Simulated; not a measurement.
# Y3SnI4: what a guessed cell relaxes into, part 2 of 2

The task: take a trial cell of Y3SnI4 to zero force and stress.

DFT PBE, scalar-relativistic, plane waves, PAW. The steps go on from the part before.

### Step 4. Final relaxation

The end of the coarse run is made exact in the group found at a tolerance of 0.06 Å and reduced to its primitive cell.

Contents of input.yaml:

```yaml
crystal:
  lattice:
    - [6.3695291927, 0.0, 0.0]
    - [0.0, 6.3695291927, 0.0]
    - [0.0, 0.0, 6.3695291927]
  atoms:
    - { symbol: "Y", position: [0.0, 0.5, 0.5] }
    - { symbol: "Y", position: [0.5, 0.0, 0.5] }
    - { symbol: "Y", position: [0.5, 0.5, 0.0] }
    - { symbol: Sn, position: [0.0, 0.0, 0.0] }
    - { symbol: I, position: [0.5, 0.0, 0.0] }
    - { symbol: I, position: [0.5, 0.5, 0.5] }
    - { symbol: I, position: [0.0, 0.0, 0.5] }
    - { symbol: I, position: [0.0, 0.5, 0.0] }
basis:
  ecutwfc: 420
kpoints:
  mp_grid: { grid: [6, 6, 6] }
hamiltonian:
  xc: pbe
scf:
  occupations: { method: gaussian, width: 0.1 }
output:
  forces: true
  stress: true
  eigenvalues: true
  write_density: true
  write_potential: true
  elf: true
  volumetric_format: npy
relax:
  adjacent_minimum: "off"
  f_tol: 0.01
  max_steps: 80
  cell: { stress_tol: 0.05 }
```

The run is started by

```console
> dft run input.yaml --threads 1 --pin off --max-ram 2048MiB --backend cpu --events-out ev --progress --plain --runs-dir out
```

The program printed, shortened:

```text
Warning: RAYON_NUM_THREADS=1 ignored (pool sized by the plan → 1); use --threads N
[...]
Pseudopotentials: kind: paw
Pseudopotential: Y, paw, valence charge 11, recommended cutoff 420 eV (normal), Y.paw
Pseudopotential: Sn, paw, valence charge 14, recommended cutoff 420 eV (normal), Sn.paw
Pseudopotential: I, paw, valence charge 17, recommended cutoff 420 eV (normal), I.paw
Functional definition: PBE
[...]
Crystal: 8 atoms, lattice volume = 258.418 Å³
Basis set: ecut = 420 eV, 5041 PW (Γ), exchange–correlation on 90×90×90 points (8 copies of the dense FFT grid, shifted against one another)
Bands: 69, of which v1, the nominal top of the filled ones, is band 58 counted from 1 (57 counted from 0)
Symmetry: 48 space group operations
Space group: Pm-3m (ITA 221), of the structure as read, at distance tolerance 6.4e-5 Å
k-points: 20 of 216
[...]
  F+E_penalty+E_count = -47623.55428615 eV   max|allowed force component| = 5.377e-29 eV/Å   (the final SCF, on the basis selected at the relaxed cell)
  cell:  # Å, volume = 256.3533 Å³
    - [6.3525238355939635, 3.8518598887744713e-34, 0.0]
    - [5.135813185032629e-34, 6.3525238355939635, 0.0]
    - [0.0, 0.0, 6.3525238355939635]
  atoms:
    - { symbol: Y, position: [-1.7716765912349972e-37, 0.49999999999999994, 0.49999999999999994] }
    - { symbol: Y, position: [0.49999999999999994, -7.874118183266654e-38, 0.49999999999999994] }
    - { symbol: Y, position: [0.49999999999999994, 0.49999999999999994, -2.3622354549798744e-37] }
    - { symbol: Sn, position: [9.252088865337841e-37, 7.874118183266258e-38, -2.3622354549798744e-37] }
    - { symbol: I, position: [0.49999999999999994, 5.511882728286337e-37, 2.3622354549798748e-37] }
    - { symbol: I, position: [0.49999999999999994, 0.49999999999999994, 0.49999999999999994] }
    - { symbol: I, position: [-8.070971137847906e-37, 5.511882728286375e-37, 0.49999999999999994] }
    - { symbol: I, position: [-6.496147501194669e-37, 0.49999999999999994, -3.937059091633124e-37] }
```

Wall time 71 s (1 thread of Arm Neoverse V2, shared host); peak memory 0.66 GiB.

Relaxation path:

| step | energy from step 1 (eV/cell) | largest force component (eV/Å) | pressure (GPa) | volume (Å³) |
| --- | --- | --- | --- | --- |
| 1 | 0.0000 | 0.0000 | -0.23 | 258.42 |
| 2 | -0.0015 | 0.0000 | 0.03 | 256.35 |
| 3 | -0.0013 | 0.0000 | 0.03 | 256.35 |

Step 1 is the start. Step 3 repeats the geometry before it on a plane-wave basis chosen anew for that cell, so its energy need not be comparable with the rows above.

|  | before | after | change |
| --- | --- | --- | --- |
| a (Å) | 6.370 | 6.353 | -0.3 % |
| b (Å) | 6.370 | 6.353 | -0.3 % |
| c (Å) | 6.370 | 6.353 | -0.3 % |
| volume (Å³/atom) | 32.30 | 32.04 | -0.8 % |
| shortest distance (Å) | 3.185 | 3.176 | -0.3 % |
| space group (0.01 Å) | Pm-3m | Pm-3m | same |

The run keeps the 48 symmetry operations of the start, so it could not have lowered the symmetry.

Density in a lattice plane of the grid's cell (edges 6.35 and 6.35 Å, at 0.000 of the third edge), which holds Y and Sn and I.

Values in e/Å³, 12 rows by 12 columns:
```
 4.89  1.74  0.29  0.16  0.41  1.77  6.27  1.77  0.41  0.16  0.29  1.74
 0.46  0.29  0.13  0.08  0.17  0.43  0.64  0.43  0.17  0.08  0.13  0.29
 0.20  0.16  0.08  0.05  0.07  0.14  0.17  0.14  0.07  0.05  0.08  0.16
 0.60  0.41  0.17  0.07  0.09  0.24  0.43  0.24  0.09  0.07  0.17  0.41
 6.28  1.77  0.43  0.14  0.24  1.66  2.96  1.66  0.24  0.14  0.43  1.77
19.08  6.27  0.64  0.17  0.43  2.96  3.09  2.96  0.43  0.17  0.64  6.27
 6.28  1.77  0.43  0.14  0.24  1.66  2.96  1.66  0.24  0.14  0.43  1.77
 0.60  0.41  0.17  0.07  0.09  0.24  0.43  0.24  0.09  0.07  0.17  0.41
 0.20  0.16  0.08  0.05  0.07  0.14  0.17  0.14  0.07  0.05  0.08  0.16
 0.46  0.29  0.13  0.08  0.17  0.43  0.64  0.43  0.17  0.08  0.13  0.29
 4.89  1.74  0.29  0.16  0.41  1.77  6.27  1.77  0.41  0.16  0.29  1.74
16.48  4.89  0.46  0.20  0.60  6.28 19.08  6.28  0.60  0.20  0.46  4.89
```
Columns run along the first of these edges and rows up along the second, over one cell in 12 and 12 even steps from the bottom left corner. Atoms in the plane (fractional): Y at (0.50, 0.50), Sn at (0.00, 1.00), I at (0.50, 0.00), I at (1.00, 0.50).

ELF in the same plane.

Values, 12 rows by 12 columns:
```
0.11 0.29 0.34 0.28 0.63 0.56 0.38 0.56 0.63 0.28 0.34 0.29
0.34 0.34 0.30 0.16 0.50 0.69 0.69 0.69 0.50 0.16 0.30 0.34
0.34 0.28 0.16 0.09 0.15 0.26 0.29 0.26 0.15 0.09 0.16 0.28
0.62 0.63 0.50 0.15 0.06 0.20 0.33 0.20 0.06 0.15 0.50 0.63
0.37 0.56 0.69 0.26 0.20 0.81 0.81 0.81 0.20 0.26 0.69 0.56
0.77 0.38 0.69 0.29 0.33 0.81 0.34 0.81 0.33 0.29 0.69 0.38
0.37 0.56 0.69 0.26 0.20 0.81 0.81 0.81 0.20 0.26 0.69 0.56
0.62 0.63 0.50 0.15 0.06 0.20 0.33 0.20 0.06 0.15 0.50 0.63
0.34 0.28 0.16 0.09 0.15 0.26 0.29 0.26 0.15 0.09 0.16 0.28
0.34 0.34 0.30 0.16 0.50 0.69 0.69 0.69 0.50 0.16 0.30 0.34
0.11 0.29 0.34 0.28 0.63 0.56 0.38 0.56 0.63 0.28 0.34 0.29
0.00 0.11 0.34 0.34 0.62 0.37 0.77 0.37 0.62 0.34 0.34 0.11
```
Columns run along the first of these edges and rows up along the second, over one cell in 12 and 12 even steps from the bottom left corner. Atoms in the plane (fractional): Y at (0.50, 0.50), Sn at (0.00, 1.00), I at (0.50, 0.00), I at (1.00, 0.50).

Both are smooth fields of the valence electrons: close to the nuclei they are not physical.

Maxima of ELF outside the ion cores: 0.73 on the I–Y line, 1.2 Å from I; 0.71 beside I, off the lines to its neighbours, 1.3 Å from I.

### Step 5. The same system, input altered

Contents of input.yaml:

```yaml
crystal:
  lattice:
    - [6.3525238356, 0.0, 0.0]
    - [0.0, 6.3525238356, 0.0]
    - [0.0, 0.0, 6.3525238356]
  atoms:
    - { symbol: "Y", position: [0.0, 0.5, 0.5] }
    - { symbol: "Y", position: [0.5, 0.0, 0.5] }
    - { symbol: "Y", position: [0.5, 0.5, 0.0] }
    - { symbol: Sn, position: [0.0, 0.0, 0.0] }
    - { symbol: I, position: [0.5, 0.0, 0.0] }
    - { symbol: I, position: [0.5, 0.5, 0.5] }
    - { symbol: I, position: [0.0, 0.0, 0.5] }
    - { symbol: I, position: [0.0, 0.5, 0.0] }
basis:
  ecutwfc: 420
kpoints:
  mp_grid: { grid: [6, 6, 6] }
hamiltonian:
  xc: pbe
scf:
  occupations: { method: gaussian, width: 0.1 }
  max_iter: 5
output:
  forces: true
  eigenvalues: true
  stress: true
```

The run is started by

```console
> dft run input.yaml --threads 1 --pin off --max-ram 2048MiB --backend cpu --events-out ev --progress --plain --runs-dir out
```

The program printed:

```text
Warning: RAYON_NUM_THREADS=1 ignored (pool sized by the plan → 1); use --threads N
[... 10 set-up lines as earlier in the session ...]
Crystal: 8 atoms, lattice volume = 256.353 Å³
Basis set: ecut = 420 eV, 4945 PW (Γ), exchange–correlation on 90×90×90 points (8 copies of the dense FFT grid, shifted against one another)
Bands: 69, of which v1, the nominal top of the filled ones, is band 58 counted from 1 (57 counted from 0)
[... 2 set-up lines as earlier in the session ...]
k-points: 20 of 216
[... 10 set-up lines as earlier in the session ...]
SCF iter   1: F=—  HF=-47623.564388 eV  |F-HF|=—  |Δ(HF+E_count)|=         —  Δρ=2.83e-3  dr2=9.29e-2  ethr=1.77e-3  ⟨swp⟩=7.8  Hψ=5885  notcnv=0
preconditioner: auto → Kerker (q_TF=auto, 2.387 Å⁻¹)  [metal: Δε(μ)=0.050 eV  Ē_g=5.632 eV  σ=0.100 eV  W_gap=0.27  n_scr=56 (ndim 8)  ℏωp=13.3 eV  f_vac=0.000  D(μ)=8.68/eV (n_scr^D=80)]
SCF iter   2: F=—  HF=-47623.556062 eV  |F-HF|=—  |Δ(HF+E_count)|=   8.33e-3  Δρ=1.58e-3  dr2=2.26e-2  ethr=8.08e-5  ⟨swp⟩=1.6  Hψ=1626  notcnv=0  defer=2
SCF iter   3: F=—  HF=-47623.554352 eV  |F-HF|=—  |Δ(HF+E_count)|=   1.71e-3  Δρ=4.95e-4  dr2=1.87e-3  ethr=1.96e-5  ⟨swp⟩=8.0  Hψ=8033  notcnv=0
SCF iter   4: F=—  HF=-47623.554288 eV  |F-HF|=—  |Δ(HF+E_count)|=   6.41e-5  Δρ=1.60e-4  dr2=1.16e-4  ethr=1.63e-6  ⟨swp⟩=4.8  Hψ=6387  notcnv=0
SCF iter   5: F=—  HF=-47623.554284 eV  |F-HF|=—  |Δ(HF+E_count)|=   3.53e-6  Δρ=5.09e-5  dr2=1.06e-5  ethr=1.01e-7  ⟨swp⟩=3.9  Hψ=4811  notcnv=0
Error: did not converge after 5 iterations: dr2 = 1.06e-5 (threshold 1.00e-7), under the density mixer `msr1`, which `scf.mixing.algorithm: auto` chose by the deck's other keys (type `scf.mixing.algorithm: msr1` to keep it); raise `scf.max_iter`, which need not help a stalled SCF, or adjust the mixing (`scf.mixing`) or, under a smearing, its width (`scf.occupations.width`, in either direction: another width is another result); this SCF holds its density and magnetisation to the symmetry operations that it keeps, and cannot end on a state that breaks one of them: if the state sought breaks one, re-run with `crystal.symmetry.detect: false`, without `crystal.symmetry.time_reversal: true`, on a non-collinear deck whose state breaks time reversal, with `crystal.symmetry.time_reversal: false` beside it (there exact exchange or a DFT+U term alone can polarise the run; a magnetic state wants starting moments), where the deck allows it (that run may end on another state, and need not converge either); this run sums exchange and correlation on more points than the dense box has (`basis.xc_grid`), where a deck that converges on the dense box may not converge: try another level (where the key is left out runs that use forces, runs that use the stress, dielectric runs by a finite field, finite-displacement phonons, runs of phonons.displacement_patterns under a GGA or a meta-GGA, phonons by method: dfpt, dielectric runs by the response, runs on support functions, runs on PAW files under a meta-GGA or a hybrid on one, runs at kind: all_electron or under a hybrid on a GGA, runs under a text's formulas of a gradient, and runs on PAW files that evaluate rPW86 or Becke's exchange or LYP's correlation can take a finer level, which can go by the root key accuracy; a number is taken as typed), or, where it is served, `1`, the dense box, on which forces and the stress change with where the atoms sit on the grid; a lower level also moves a field's Born charges, by the response (dielectric, § Limitations, in the input reference) or by a finite field; under a meta-GGA, try another mixer (`scf.mixing.algorithm: anderson` or `broyden`); mind that the stability of the state on which such a run converges can go unchecked at the default of `scf.lower_state_search`; see `basis.xc_grid`, Limitations — the other mixer that `auto` picks from is left to try (`scf.mixing.algorithm: broyden`); it can need more iterations, either can converge an SCF that the other leaves open, and the two can end on different states; the input reference at `scf.mixing.algorithm` says more, and from which start to try it
```

Run time: 18 s. Hardware: 1 thread of Arm Neoverse V2, shared host; peak memory 0.59 GiB.

Residual by cycle in both runs. The quantity is the density residual dr2, in eV.

```
cycle  this run  step 4
    1    0.0929  0.0944
    2    0.0226  0.0221
    3   0.00187  0.0019
    4    1.2e-4  1.0e-4
    5    1.1e-5  9.3e-6
    6         -  1.1e-6
    7         -  1.1e-7
    8         -  4.0e-9
```

### Step 6. Why it ended so

No self-consistency after 5 cycles. The density residual dr2 fell from 0.0929 to 1.1e-5 eV (threshold 1.0e-7) and was still falling. Its numbers are not properties of the system.

The suspect setting: scf.max_iter is 5. The run was allowed too few self-consistency cycles to reach its threshold.

Remedy: delete scf.max_iter (the default then holds).

### Step 7. Results

The summary covers parts 1 to 2. Changes of volume or cell count from the first structure of part 1.

| quantity | value |
| --- | --- |
| symmetry at the end (tolerance 0.05 Å) | space group Pm-3m (No. 221) |
| conventional cell | a = 6.353 Å, b = 6.353 Å, c = 6.353 Å, α = 90.00°, β = 90.00°, γ = 90.00° |
| volume | 32.04 Å³/atom |
| energy over the elements, grey Sn | -0.21 eV/atom |
| gap on the mesh | none (metal) |

**Reading.** The space group Pm-3m (No. 221) is kept, and the volume per atom grows by 12.6 % from the first guess. It lies below the elements, which doesn't yet make it stable: competing phases were not computed in this session. No finished test with a distortion of lower symmetry is shown, so the end may be a saddle point. Spin-orbit coupling is left out for I. Spin polarisation is off in the runs that give these values; a magnetic solution could lie lower.
